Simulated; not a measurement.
**CH₅InNO radical: a few dozen steps of dynamics**

What does CH₅InNO radical do in its first 15 fs at constant energy, with the temperature set to 700 K?

Method: revPBE/def2-SVP with D4 dispersion; program: unnamed code, Gaussian basis.

## 1. The relaxed structure

The geometry comes from an earlier relaxation with PBE0-D4 in a triple-zeta def2 set; it is a stationary point, not always the lowest conformer. In takes the def2 core potential; no spin-orbit term is included.

SMILES `C[O][In][NH2]`, 9 atoms, charge 0, spin multiplicity 2.

Atoms are counted from 1 here; the program's logs count them from 0.

Bond lengths: C1–O2 1.395 Å, C1–H5 1.099 Å, C1–H6 1.097 Å, C1–H7 1.099 Å, O2–In3 2.012 Å, In3–N4 2.070 Å, N4–H8 1.014 Å, N4–H9 1.016 Å. Angles: O2–C1–H5 113.1°, O2–C1–H6 108.6°, O2–C1–H7 112.8°, H5–C1–H6 107.2°, H5–C1–H7 107.7°, H6–C1–H7 107.2°, C1–O2–In3 128.0°, O2–In3–N4 109.3°, In3–N4–H8 113.5°, In3–N4–H9 111.0°, H8–N4–H9 107.4°.

## 2. Dynamics

in.yaml

```yaml
crystal:
  periodic: [false, false, false]
  atoms:
    - {symbol: C, position_ang: [-0.925420, 1.365782, 1.115787]}
    - {symbol: O, position_ang: [-0.027966, 0.460888, 0.548042]}
    - {symbol: In, position_ang: [-0.210704, -0.540338, -1.187460]}
    - {symbol: N, position_ang: [1.495835, -1.666058, -1.512081]}
    - {symbol: H, position_ang: [-1.927627, 0.941264, 1.268224]}
    - {symbol: H, position_ang: [-0.545422, 1.662739, 2.101170]}
    - {symbol: H, position_ang: [-1.038632, 2.282559, 0.520875]}
    - {symbol: H, position_ang: [1.371525, -2.398102, -2.202262]}
    - {symbol: H, position_ang: [1.808421, -2.108734, -0.652285]}
basis:
  gaussian: {orbitals: def2-SVP}
magnetization: {spin_polarized: true, initial_magnetization: 1}
hamiltonian: {xc: {name: revPBE}, dispersion: d4}
md: {timestep: 0.5 fs, n_steps: 30, ensemble: nve, temperature: 700, initial_velocities: maxwell_boltzmann, seed: 783}
```

On the command line:

```bash
$ dft run in.yaml --threads 4 --pin off --events-out ev --progress --plain --max-ram 10444MiB
```

What it wrote:

```text
Functional definition: revPBE
  name "revPBE"
  cite "Zhang & Yang, Phys. Rev. Lett. 80, 890 (1998) doi:10.1103/PhysRevLett.80.890"
  cite "Perdew, Burke & Ernzerhof, Phys. Rev. Lett. 77, 3865 (1996) doi:10.1103/PhysRevLett.77.3865"
  parameter kappa = 1.245
  parameter beta = 0.06672455060314922
  exchange = pbe_x(kappa = kappa, mu = beta*pi^2/3)
  correlation = pbe_c(beta = beta)
1079 factors; their error is unknown
mean field evaluation 1: about -9807.7874 eV, gradient 6.1e1 eV
mean field evaluation 2: about -9652.9916 eV, gradient 1.6e2 eV
mean field evaluation 4: about -9818.7265 eV, gradient 3.9e1 eV
mean field evaluation 8: about -9825.1871 eV, gradient 1.2e-1 eV
mean field evaluation 16: about -9825.1556 eV, gradient 7.6e-4 eV
mean field -9825.15558296 eV, -361.0678079442 hartree, gradient 6.1e-5 eV, S^2 0.753077; 2 other end points of the search recorded, 0 dependent functions left out
the calculation of the forces begins
reference -9825.15563732 eV, -361.0678099418 hartree; 24, 23 occupied and 69, 70 virtual orbitals, 1079 factors
md step     0: t =     0.00 fs  T =   700.0 K  F+E_penalty+E_count = -9825.60357242 eV  E_kin = 0.633374 eV  conserved = -9824.97019842 eV  (60 SCF iters)
these checks for a lower state are left out or cut short: starts, cluster_reference, orbital_swaps, neighbouring_geometries, increment
1079 factors; their error is unknown
mean field evaluation 32: about -9825.1563 eV, gradient 5.4e-4 eV
mean field -9825.15625814 eV, -361.0678327564 hartree, gradient 1.1e-5 eV, S^2 0.753125; 0 other end points of the search recorded, 0 dependent functions left out
the calculation of the forces begins
reference -9825.15631253 eV, -361.0678347554 hartree; 24, 23 occupied and 69, 70 virtual orbitals, 1079 factors
md step     1: t =     0.50 fs  T =   701.4 K  F+E_penalty+E_count = -9825.60429960 eV  E_kin = 0.634625 eV  conserved = -9824.96967472 eV  (35 SCF iters, 3 dispersion substeps)
these checks for a lower state are left out or cut short: starts, cluster_reference, orbital_swaps, neighbouring_geometries, increment
1079 factors; their error is unknown
mean field -9825.11207073 eV, -361.0662088993 hartree, gradient 1.1e-5 eV, S^2 0.753179; 0 other end points of the search recorded, 0 dependent functions left out
the calculation of the forces begins
reference -9825.11212513 eV, -361.0662108983 hartree; 24, 23 occupied and 69, 70 virtual orbitals, 1079 factors
md step     2: t =     1.00 fs  T =   654.0 K  F+E_penalty+E_count = -9825.56013658 eV  E_kin = 0.591766 eV  conserved = -9824.96837091 eV  (35 SCF iters, 3 dispersion substeps)
[... from here on, the SCF cycles and remarks between the steps are left out ...]
md step     3: t =     1.50 fs  T =   577.4 K  F+E_penalty+E_count = -9825.48939442 eV  E_kin = 0.522407 eV  conserved = -9824.96698791 eV  (35 SCF iters, 3 dispersion substeps)
md step     4: t =     2.00 fs  T =   493.8 K  F+E_penalty+E_count = -9825.41274315 eV  E_kin = 0.446817 eV  conserved = -9824.96592605 eV  (35 SCF iters, 3 dispersion substeps)
md step     5: t =     2.50 fs  T =   421.5 K  F+E_penalty+E_count = -9825.34663848 eV  E_kin = 0.381350 eV  conserved = -9824.96528881 eV  (36 SCF iters, 3 dispersion substeps)
md step     6: t =     3.00 fs  T =   371.6 K  F+E_penalty+E_count = -9825.30122377 eV  E_kin = 0.336205 eV  conserved = -9824.96501834 eV  (34 SCF iters, 3 dispersion substeps)
md step     7: t =     3.50 fs  T =   349.0 K  F+E_penalty+E_count = -9825.28084958 eV  E_kin = 0.315807 eV  conserved = -9824.96504232 eV  (34 SCF iters, 3 dispersion substeps)
md step     8: t =     4.00 fs  T =   353.3 K  F+E_penalty+E_count = -9825.28504523 eV  E_kin = 0.319694 eV  conserved = -9824.96535081 eV  (35 SCF iters, 3 dispersion substeps)
md step     9: t =     4.50 fs  T =   378.8 K  F+E_penalty+E_count = -9825.30876303 eV  E_kin = 0.342785 eV  conserved = -9824.96597827 eV  (34 SCF iters, 3 dispersion substeps)
md step    10: t =     5.00 fs  T =   414.7 K  F+E_penalty+E_count = -9825.34212828 eV  E_kin = 0.375215 eV  conserved = -9824.96691281 eV  (33 SCF iters, 3 dispersion substeps)
md step    11: t =     5.50 fs  T =   445.5 K  F+E_penalty+E_count = -9825.37103788 eV  E_kin = 0.403068 eV  conserved = -9824.96796940 eV  (34 SCF iters, 3 dispersion substeps)
md step    12: t =     6.00 fs  T =   455.0 K  F+E_penalty+E_count = -9825.38042905 eV  E_kin = 0.411729 eV  conserved = -9824.96870012 eV  (34 SCF iters, 3 dispersion substeps)
md step    13: t =     6.50 fs  T =   434.1 K  F+E_penalty+E_count = -9825.36126863 eV  E_kin = 0.392760 eV  conserved = -9824.96850851 eV  (34 SCF iters, 3 dispersion substeps)
md step    14: t =     7.00 fs  T =   388.9 K  F+E_penalty+E_count = -9825.31903215 eV  E_kin = 0.351877 eV  conserved = -9824.96715501 eV  (34 SCF iters, 3 dispersion substeps)
md step    15: t =     7.50 fs  T =   343.4 K  F+E_penalty+E_count = -9825.27607131 eV  E_kin = 0.310695 eV  conserved = -9824.96537667 eV  (34 SCF iters, 3 dispersion substeps)
md step    16: t =     8.00 fs  T =   326.3 K  F+E_penalty+E_count = -9825.25982768 eV  E_kin = 0.295222 eV  conserved = -9824.96460584 eV  (34 SCF iters, 3 dispersion substeps)
md step    17: t =     8.50 fs  T =   349.9 K  F+E_penalty+E_count = -9825.28210497 eV  E_kin = 0.316605 eV  conserved = -9824.96550012 eV  (34 SCF iters, 3 dispersion substeps)
md step    18: t =     9.00 fs  T =   400.8 K  F+E_penalty+E_count = -9825.32981653 eV  E_kin = 0.362659 eV  conserved = -9824.96715785 eV  (33 SCF iters, 3 dispersion substeps)
md step    19: t =     9.50 fs  T =   452.4 K  F+E_penalty+E_count = -9825.37761365 eV  E_kin = 0.409365 eV  conserved = -9824.96824895 eV  (33 SCF iters, 3 dispersion substeps)
md step    20: t =    10.00 fs  T =   485.2 K  F+E_penalty+E_count = -9825.40729880 eV  E_kin = 0.438992 eV  conserved = -9824.96830710 eV  (33 SCF iters, 3 dispersion substeps)
md step    21: t =    10.50 fs  T =   495.1 K  F+E_penalty+E_count = -9825.41573109 eV  E_kin = 0.448016 eV  conserved = -9824.96771490 eV  (34 SCF iters, 3 dispersion substeps)
md step    22: t =    11.00 fs  T =   489.7 K  F+E_penalty+E_count = -9825.41013129 eV  E_kin = 0.443087 eV  conserved = -9824.96704450 eV  (34 SCF iters, 3 dispersion substeps)
md step    23: t =    11.50 fs  T =   478.7 K  F+E_penalty+E_count = -9825.39976507 eV  E_kin = 0.433137 eV  conserved = -9824.96662847 eV  (34 SCF iters, 3 dispersion substeps)
md step    24: t =    12.00 fs  T =   468.8 K  F+E_penalty+E_count = -9825.39066358 eV  E_kin = 0.424169 eV  conserved = -9824.96649478 eV  (34 SCF iters, 3 dispersion substeps)
md step    25: t =    12.50 fs  T =   462.3 K  F+E_penalty+E_count = -9825.38481795 eV  E_kin = 0.418323 eV  conserved = -9824.96649531 eV  (34 SCF iters, 3 dispersion substeps)
md step    26: t =    13.00 fs  T =   459.4 K  F+E_penalty+E_count = -9825.38212596 eV  E_kin = 0.415640 eV  conserved = -9824.96648564 eV  (35 SCF iters, 3 dispersion substeps)
md step    27: t =    13.50 fs  T =   459.8 K  F+E_penalty+E_count = -9825.38246998 eV  E_kin = 0.416030 eV  conserved = -9824.96643973 eV  (33 SCF iters, 3 dispersion substeps)
md step    28: t =    14.00 fs  T =   463.9 K  F+E_penalty+E_count = -9825.38617284 eV  E_kin = 0.419722 eV  conserved = -9824.96645092 eV  (35 SCF iters, 3 dispersion substeps)
md step    29: t =    14.50 fs  T =   470.9 K  F+E_penalty+E_count = -9825.39274789 eV  E_kin = 0.426102 eV  conserved = -9824.96664588 eV  (34 SCF iters, 3 dispersion substeps)
these checks for a lower state are left out or cut short: starts, cluster_reference, orbital_swaps, neighbouring_geometries, increment
1079 factors; their error is unknown
mean field -9824.95844883 eV, -361.0605633984 hartree, gradient 1.1e-5 eV, S^2 0.754519; 0 other end points of the search recorded, 0 dependent functions left out
the calculation of the forces begins
reference -9824.95850312 eV, -361.0605653935 hartree; 24, 23 occupied and 69, 70 virtual orbitals, 1079 factors
1079 factors; their error is unknown
mean field evaluation 256: about -9824.9584 eV, gradient 5.1e-4 eV
mean field -9824.95844883 eV, -361.0605633984 hartree, gradient 1.1e-5 eV, S^2 0.754519; 2 other end points of the search recorded, 0 dependent functions left out
the calculation of the forces begins
reference -9824.95850312 eV, -361.0605653935 hartree; 24, 23 occupied and 69, 70 virtual orbitals, 1079 factors
md step    30: t =    15.00 fs  T =   477.6 K  F+E_penalty+E_count = -9825.39921073 eV  E_kin = 0.432149 eV  conserved = -9824.96706187 eV  (46 SCF iters, 3 dispersion substeps)
Total energy: -9825.39926502 eV, -361.0767630947 hartree
Atom 0 at    -0.963050     1.336007     1.120588 Å, force    -1.411818     0.721033     1.593515 eV/Å
Atom 1 at    -0.037024     0.542681     0.469195 Å, force     0.279304     0.819004     1.382676 eV/Å
Atom 2 at    -0.208420    -0.533472    -1.167934 Å, force    -0.206879    -1.237294    -1.892894 eV/Å
Atom 3 at     1.550409    -1.759842    -1.584566 Å, force    -0.011984    -0.972220     0.266786 eV/Å
Atom 4 at    -2.065447     0.941103     1.200477 Å, force     1.258053     0.086741    -0.328013 eV/Å
Atom 5 at    -0.658608     1.422706     2.251699 Å, force    -0.263460     0.206990    -1.443581 eV/Å
Atom 6 at    -1.102689     2.388152     0.669333 Å, force     0.414454    -0.784750     0.476408 eV/Å
Atom 7 at     1.385191    -2.431215    -2.400388 Å, force     0.088640     0.681574     1.133193 eV/Å
Atom 8 at     1.683437    -2.363369    -0.707995 Å, force    -0.146310     0.478922    -1.188091 eV/Å
Dipole moment:    -0.243004    -0.260804    -0.120071 e Å
```

Run time: 34 s. Hardware: 4 threads of Arm Neoverse V2, shared host.

## 3. The trajectory

Every 2 steps, with energies from the start:

```csv
time (fs),T (K),potential (meV),conserved (meV),N4–H8 (Å)
0.0,700,0.0,0.00,1.014
1.0,654,43.4,1.83,1.071
2.0,494,190.8,4.27,1.114
3.0,372,302.3,5.18,1.130
4.0,353,318.5,4.85,1.116
5.0,415,261.4,3.29,1.076
6.0,455,223.1,1.50,1.021
7.0,389,284.5,3.04,0.972
8.0,326,343.7,5.59,0.954
9.0,401,273.8,3.04,0.977
10.0,485,196.3,1.89,1.028
11.0,490,193.4,3.15,1.082
12.0,469,212.9,3.70,1.119
13.0,459,221.4,3.71,1.130
14.0,464,217.4,3.75,1.112
15.0,478,204.4,3.14,1.069
```

Positions (Å) and forces (eV/Å) at 15.0 fs:

```xyz
9

C    -0.963    1.336    1.121   -1.412    0.721    1.594
O    -0.037    0.543    0.469    0.279    0.819    1.383
In   -0.208   -0.533   -1.168   -0.207   -1.237   -1.893
N     1.550   -1.760   -1.585   -0.012   -0.972    0.267
H    -2.065    0.941    1.200    1.258    0.087   -0.328
H    -0.659    1.423    2.252   -0.263    0.207   -1.444
H    -1.103    2.388    0.669    0.414   -0.785    0.476
H     1.385   -2.431   -2.400    0.089    0.682    1.133
H     1.683   -2.363   -0.708   -0.146    0.479   -1.188
```

## 4. Results

| quantity | value |
| --- | --- |
| length | 30 steps of 0.5 fs |
| temperature, first and last frame | 700, 478 K |
| temperature, second half | mean 443 K, from 326 to 495 K |
| swing of the potential | 344 meV |
| largest change of the conserved energy | 5.59 meV |
| range of N4–H8 | 0.954 to 1.130 Å |

**Reading.** The temperature starts at 700 K and ranges from 326 to 701 K; in so small a system it swings widely. The conserved energy moves by 5.59 meV, 1.6 % of the potential's swing, so the step is short enough for this stretch. N4–H8 swings most, by 0.18 Å; no bond breaks. A run of 15 fs gives no averages.
